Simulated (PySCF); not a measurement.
# Er²⁴⁺, Er²⁵⁺: ionisation energy in even-tempered 18s12p9d4f4g, part 2 of 2

Aim: the ionisation energy of erbium from differences of total energies, at each level of theory, and how far each lands from the tabulated value where there is one.

PySCF 2.14.0; even-tempered 18s12p9d4f4g, the non-relativistic Hamiltonian (point nucleus). The scripts are equivalent inputs of a driver's runs.

## 3. Er²⁵⁺: the ladder of methods

UHF:

The input, input.py:

```python
from pyscf import gto, scf, dft, mp, cc
mol = gto.M(atom="Er 0 0 0", charge=25, spin=3, symmetry="D2h",
            basis=gto.etbs([(0, 18, 1.6, 2.5), (1, 12, 2.1, 2.5), (2, 9, 2.1, 2.5), (3, 4, 11, 2.7), (4, 4, 17, 2.7)]))
mf = scf.UHF(mol)
mf.irrep_nelec = {'Ag': (8, 7), 'B1g': (2, 2), 'B2g': (2, 1), 'B3g': (2, 1), 'B1u': (3, 3), 'B2u': (3, 3), 'B3u': (3, 3)}
mf.kernel()
```

Log:

```text
damping factor = 0
level_shift factor = 0
DIIS = <class 'pyscf.scf.diis.CDIIS'>
diis_start_cycle = 1
diis_space = 10
diis_damp = 0
SCF conv_tol = 1e-09
SCF conv_tol_grad = None
number electrons alpha = 23  beta = 20
cycle= 1 E= -12220.1111022059  delta_E= -0.0126  |g|= 0.0618  |ddm|= 0.0429
cycle= 2 E= -12220.1113409298  delta_E= -0.000239  |g|= 0.00915  |ddm|= 0.00574
cycle= 3 E= -12220.1113463528  delta_E= -5.42e-06  |g|= 0.000234  |ddm|= 0.000994
cycle= 4 E= -12220.1113463541  delta_E= -1.34e-09  |g|= 4.6e-05  |ddm|= 2.15e-05
cycle= 5 E= -12220.1113463541  delta_E= -3.46e-11  |g|= 2.15e-06  |ddm|= 3.89e-06
converged SCF energy = -12220.1113463541  <S^2> = 3.7513712  2S+1 = 4.0006855
```

Time after the integrals: 18 s (2 threads of Neoverse-N1, shared host).

The occupied shells:

| shell | electrons | mean orbital energy (eV) | spread (eV) | rms radius (bohr) |
| --- | --- | --- | --- | --- |
| 1s α | 1 | -54737.9 | 0 | 0.0258 |
| 1s β | 1 | -54737.7 | 0 | 0.0258 |
| 2s α | 1 | -9640.0 | 0 | 0.102 |
| 2s β | 1 | -9634.7 | 0 | 0.102 |
| 2p α | 3 | -9223.3 | 0 | 0.0883 |
| 2p β | 3 | -9218.1 | 0 | 0.0883 |
| 3s α | 1 | -2822.5 | 0 | 0.257 |
| 3s β | 1 | -2819.9 | 0 | 0.257 |
| 3p α | 3 | -2633.6 | 0 | 0.248 |
| 3p β | 3 | -2630.8 | 0 | 0.248 |
| 3d α | 5 | -2288.2 | 1.378 | 0.220 |
| 3d β | 5 | -2282.8 | 4.655 | 0.220 |
| 4s α | 1 | -1140.1 | 0 | 0.537 |
| 4s β | 1 | -1125.8 | 0 | 0.537 |
| 4p α | 3 | -1059.1 | 0 | 0.540 |
| 4p β | 3 | -1041.7 | 0 | 0.540 |
| 4d α | 5 | -911.74 | 2.960 | 0.543 |
| 4d β | 2 | -904.55 | 0 | 0.543 |

⟨S²⟩ = 3.751, ⟨L²⟩ = 12.02.

Spin-orbit constants on these orbitals (cm⁻¹; bare nucleus, screened nucleus, mean field): 4d 37190, 31720, 30790. To first order in LS coupling the lowest level has J = 9/2 and lies 5.73 eV below the centre of the term.

A non-relativistic calculation at this Z misses sizeable relativistic shifts. Spin-orbit coupling is strong in this species (close to jj coupling), so the high-spin LS determinant is a model state, not a physical level.

LDA:

input.py, as changed from the run before:

```diff
@@ -3,3 +3,3 @@
             basis=gto.etbs([(0, 18, 1.6, 2.5), (1, 12, 2.1, 2.5), (2, 9, 2.1, 2.5), (3, 4, 11, 2.7), (4, 4, 17, 2.7)]))
-mf = scf.UHF(mol)
+mf = dft.UKS(mol, xc="LDA,VWN")
 mf.irrep_nelec = {'Ag': (8, 7), 'B1g': (2, 2), 'B2g': (2, 1), 'B3g': (2, 1), 'B1u': (3, 3), 'B2u': (3, 3), 'B3u': (3, 3)}
```

Log:

```text
damping factor = 0
level_shift factor = 0
DIIS = <class 'pyscf.scf.diis.CDIIS'>
diis_start_cycle = 1
diis_space = 10
diis_damp = 0
SCF conv_tol = 1e-09
SCF conv_tol_grad = None
number electrons alpha = 23  beta = 20
XC functionals = LDA,VWN
    P. A. M. Dirac.,  Math. Proc. Cambridge Philos. Soc. 26, 376 (1930)
    F. Bloch.,  Z. Phys. 57, 545 (1929)
    S. H. Vosko, L. Wilk, and M. Nusair.,  Can. J. Phys. 58, 1200 (1980)
cycle= 1 E= -12214.2413646342  delta_E= -0.037  |g|= 0.067  |ddm|= 0.146
cycle= 2 E= -12214.2413911813  delta_E= -2.65e-05  |g|= 0.00665  |ddm|= 0.00432
cycle= 3 E= -12214.2413914873  delta_E= -3.06e-07  |g|= 0.000181  |ddm|= 0.000421
cycle= 4 E= -12214.2413914875  delta_E= -1.8e-10  |g|= 1.7e-05  |ddm|= 6.29e-06
converged SCF energy = -12214.2413914875  <S^2> = 3.7500804  2S+1 = 4.0000402
```

Time after the integrals: 2.1 s (2 threads of Neoverse-N1, shared host).

PBE:

The input, input.py:

```python
from pyscf import gto, scf, dft, mp, cc
mol = gto.M(atom="Er 0 0 0", charge=25, spin=3, symmetry="D2h",
            basis=gto.etbs([(0, 18, 1.6, 2.5), (1, 12, 2.1, 2.5), (2, 9, 2.1, 2.5), (3, 4, 11, 2.7), (4, 4, 17, 2.7)]))
mf = dft.UKS(mol, xc="PBE")
mf.irrep_nelec = {'Ag': (8, 7), 'B1g': (2, 2), 'B2g': (2, 1), 'B3g': (2, 1), 'B1u': (3, 3), 'B2u': (3, 3), 'B3u': (3, 3)}
mf.kernel()
```

Log:

```text
damping factor = 0
level_shift factor = 0
DIIS = <class 'pyscf.scf.diis.CDIIS'>
diis_start_cycle = 1
diis_space = 10
diis_damp = 0
SCF conv_tol = 1e-09
SCF conv_tol_grad = None
number electrons alpha = 23  beta = 20
XC functionals = PBE
    J. P. Perdew, K. Burke, and M. Ernzerhof.,  Phys. Rev. Lett. 77, 3865 (1996)
    J. P. Perdew, K. Burke, and M. Ernzerhof.,  Phys. Rev. Lett. 78, 1396 (1997)
    J. P. Perdew, K. Burke, and M. Ernzerhof.,  Phys. Rev. Lett. 77, 3865 (1996)
    J. P. Perdew, K. Burke, and M. Ernzerhof.,  Phys. Rev. Lett. 78, 1396 (1997)
cycle= 1 E= -12221.6321511048  delta_E= -0.0221  |g|= 0.028  |ddm|= 0.112
cycle= 2 E= -12221.6321660586  delta_E= -1.5e-05  |g|= 0.00368  |ddm|= 0.00446
cycle= 3 E= -12221.6321664646  delta_E= -4.06e-07  |g|= 0.00108  |ddm|= 0.000765
cycle= 4 E= -12221.6321664821  delta_E= -1.75e-08  |g|= 2.7e-05  |ddm|= 0.000116
cycle= 5 E= -12221.6321664821  delta_E=    0  |g|= 4.92e-07  |ddm|= 1.17e-06
converged SCF energy = -12221.6321664821  <S^2> = 3.7501736  2S+1 = 4.0000868
```

Time after the integrals: 3.4 s (2 threads of Neoverse-N1, shared host).

PBE0:

The input, input.py:

```python
from pyscf import gto, scf, dft, mp, cc
mol = gto.M(atom="Er 0 0 0", charge=25, spin=3, symmetry="D2h",
            basis=gto.etbs([(0, 18, 1.6, 2.5), (1, 12, 2.1, 2.5), (2, 9, 2.1, 2.5), (3, 4, 11, 2.7), (4, 4, 17, 2.7)]))
mf = dft.UKS(mol, xc="PBE0")
mf.irrep_nelec = {'Ag': (8, 7), 'B1g': (2, 2), 'B2g': (2, 1), 'B3g': (2, 1), 'B1u': (3, 3), 'B2u': (3, 3), 'B3u': (3, 3)}
mf.kernel()
```

Log:

```text
damping factor = 0
level_shift factor = 0
DIIS = <class 'pyscf.scf.diis.CDIIS'>
diis_start_cycle = 1
diis_space = 10
diis_damp = 0
SCF conv_tol = 1e-09
SCF conv_tol_grad = None
number electrons alpha = 23  beta = 20
XC functionals = PBE0
    C. Adamo and V. Barone.,  J. Chem. Phys. 110, 6158 (1999)
    M. Ernzerhof and G. E. Scuseria.,  J. Chem. Phys. 110, 5029 (1999)
cycle= 1 E= -12221.8870009725  delta_E= -0.014  |g|= 0.0259  |ddm|= 0.0837
cycle= 2 E= -12221.887017918  delta_E= -1.69e-05  |g|= 0.0025  |ddm|= 0.00433
cycle= 3 E= -12221.8870181007  delta_E= -1.83e-07  |g|= 0.00078  |ddm|= 0.000458
cycle= 4 E= -12221.8870181104  delta_E= -9.69e-09  |g|= 4.08e-05  |ddm|= 8.82e-05
cycle= 5 E= -12221.8870181104  delta_E= -9.09e-12  |g|= 1.04e-06  |ddm|= 2.33e-06
converged SCF energy = -12221.8870181104  <S^2> = 3.7503606  2S+1 = 4.0001803
```

Time after the integrals: 5.9 s (2 threads of Neoverse-N1, shared host).

r2SCAN:

The input, input.py:

```python
from pyscf import gto, scf, dft, mp, cc
mol = gto.M(atom="Er 0 0 0", charge=25, spin=3, symmetry="D2h",
            basis=gto.etbs([(0, 18, 1.6, 2.5), (1, 12, 2.1, 2.5), (2, 9, 2.1, 2.5), (3, 4, 11, 2.7), (4, 4, 17, 2.7)]))
mf = dft.UKS(mol, xc="R2SCAN")
mf.irrep_nelec = {'Ag': (8, 7), 'B1g': (2, 2), 'B2g': (2, 1), 'B3g': (2, 1), 'B1u': (3, 3), 'B2u': (3, 3), 'B3u': (3, 3)}
mf.kernel()
```

Log:

```text
damping factor = 0
level_shift factor = 0
DIIS = <class 'pyscf.scf.diis.CDIIS'>
diis_start_cycle = 1
diis_space = 10
diis_damp = 0
SCF conv_tol = 1e-09
SCF conv_tol_grad = None
number electrons alpha = 23  beta = 20
XC functionals = R2SCAN
    J. W. Furness, A. D. Kaplan, J. Ning, J. P. Perdew, and J. Sun.,  J. Phys. Chem. Lett. 11, 8208-8215 (2020)
    J. W. Furness, A. D. Kaplan, J. Ning, J. P. Perdew, and J. Sun.,  J. Phys. Chem. Lett. 11, 9248-9248 (2020)
    J. W. Furness, A. D. Kaplan, J. Ning, J. P. Perdew, and J. Sun.,  J. Phys. Chem. Lett. 11, 8208-8215 (2020)
    J. W. Furness, A. D. Kaplan, J. Ning, J. P. Perdew, and J. Sun.,  J. Phys. Chem. Lett. 11, 9248-9248 (2020)
cycle= 1 E= -12222.309528153  delta_E= -0.0121  |g|= 0.0299  |ddm|= 0.0903
cycle= 2 E= -12222.3095398305  delta_E= -1.17e-05  |g|= 0.00478  |ddm|= 0.00179
cycle= 3 E= -12222.3095400347  delta_E= -2.04e-07  |g|= 0.000699  |ddm|= 0.000374
cycle= 4 E= -12222.3095400408  delta_E= -6.07e-09  |g|= 3.8e-05  |ddm|= 6.75e-05
cycle= 5 E= -12222.3095400409  delta_E= -3.46e-11  |g|= 2.72e-06  |ddm|= 5.79e-06
converged SCF energy = -12222.3095400409  <S^2> = 3.750396  2S+1 = 4.000198
```

Time after the integrals: 8.2 s (2 threads of Neoverse-N1, shared host).

MP2 (outer shells):

The input, input.py:

```python
from pyscf import gto, scf, dft, mp, cc
mol = gto.M(atom="Er 0 0 0", charge=25, spin=3, symmetry="D2h",
            basis=gto.etbs([(0, 18, 1.6, 2.5), (1, 12, 2.1, 2.5), (2, 9, 2.1, 2.5), (3, 4, 11, 2.7), (4, 4, 17, 2.7)]))
mf = scf.UHF(mol)
mf.irrep_nelec = {'Ag': (8, 7), 'B1g': (2, 2), 'B2g': (2, 1), 'B3g': (2, 1), 'B1u': (3, 3), 'B2u': (3, 3), 'B3u': (3, 3)}
mf.kernel()
mp.UMP2(mf, frozen=14).kernel()
```

This step left no log, only its results.

It took 5.1 s on 2 threads of Neoverse-N1, shared host, the integrals not counted.

With 15 electrons correlated, the MP2 correlation energy is -0.43530 hartree (-0.13407 same spin, -0.30123 opposite spin); the SCS form gives -0.40617. Largest pairs of shells: 4p-4d -0.1798, 4d-4d -0.1508, 4p-4p -0.0494, 4s-4d -0.0268, 4s-4p -0.0248.

Radial density 4πr²ρ of Er²⁵⁺ at UHF:

| r (bohr) | density | spin density |
| --- | --- | --- |
| 0.000420 | 0.470 | 0.000 |
| 0.000706 | 1.28 | 0.000 |
| 0.00119 | 3.39 | 0.000 |
| 0.00200 | 8.58 | 0.000 |
| 0.00336 | 20.2 | 0.000 |
| 0.00565 | 41.9 | 0.000 |
| 0.00951 | 70.7 | -0.001 |
| 0.0160 | 87.0 | 0.001 |
| 0.0269 | 79.3 | 0.019 |
| 0.0453 | 96.6 | 0.203 |
| 0.0761 | 117 | 1.247 |
| 0.128 | 94.1 | 2.888 |
| 0.215 | 94.5 | 0.312 |
| 0.362 | 38.8 | 4.750 |
| 0.609 | 29.1 | 5.469 |
| 1.02 | 0.762 | 0.172 |
| 1.72 | 0.000621 | 0.000 |

## 4. How the shells move

Highest occupied Hartree-Fock shell of each state: Er²⁴⁺ 4d β at -861.87 eV; Er²⁵⁺ 4d β at -904.55 eV.

## 5. The energy differences

Ionisation energy: Er²⁴⁺ [Kr] 4d8 (3F) → Er²⁵⁺ [Kr] 4d7 (4F).

| method | value (eV) | less the reference (eV) | CPU time, both states (s) |
| --- | --- | --- | --- |
| UHF | 859.28 | +6.28 | 69 |
| LDA | 861.19 | +8.19 | 8.6 |
| PBE | 861.01 | +8.01 | 13 |
| PBE0 | 861.12 | +8.12 | 23 |
| r2SCAN | 861.42 | +8.42 | 32 |
| MP2 (outer shells) | 859.93 | +6.93 | 90 |
| SCS-MP2 (outer shells) | 859.88 | +6.88 | 90 |

Reference: 853 ± 4 eV (theoretical estimate listed by NIST; NIST Atomic Spectra Database, ionization energies). Spin-orbit coupling is strong in these open shells (close to jj coupling). The scalar numbers leave it out, so it can dominate the gap to the real levels. The calculation is non-relativistic, so it cannot be held against the reference.

Times are CPU seconds on a shared host without the integrals; correlated rows include their Hartree-Fock run, whose time holds the symmetry-adapted start and any spin-orbit constants, while functionals begin from orbitals already made.

## 6. Summary of results

This closing draws on all 2 parts.

| quantity | value |
| --- | --- |
| ionisation energy, Er²⁴⁺ | UHF 859.28, MP2 (outer shells) 859.93 eV; reference 853 ± 4 |

The methods span 2.139 eV, from UHF (859.28) to r2SCAN (861.42). The reference is uncertain or not like for like (spin-orbit coupling or other relativistic terms), so no ranking of close methods is drawn. All values hold for this basis alone; no basis-set limit was taken.
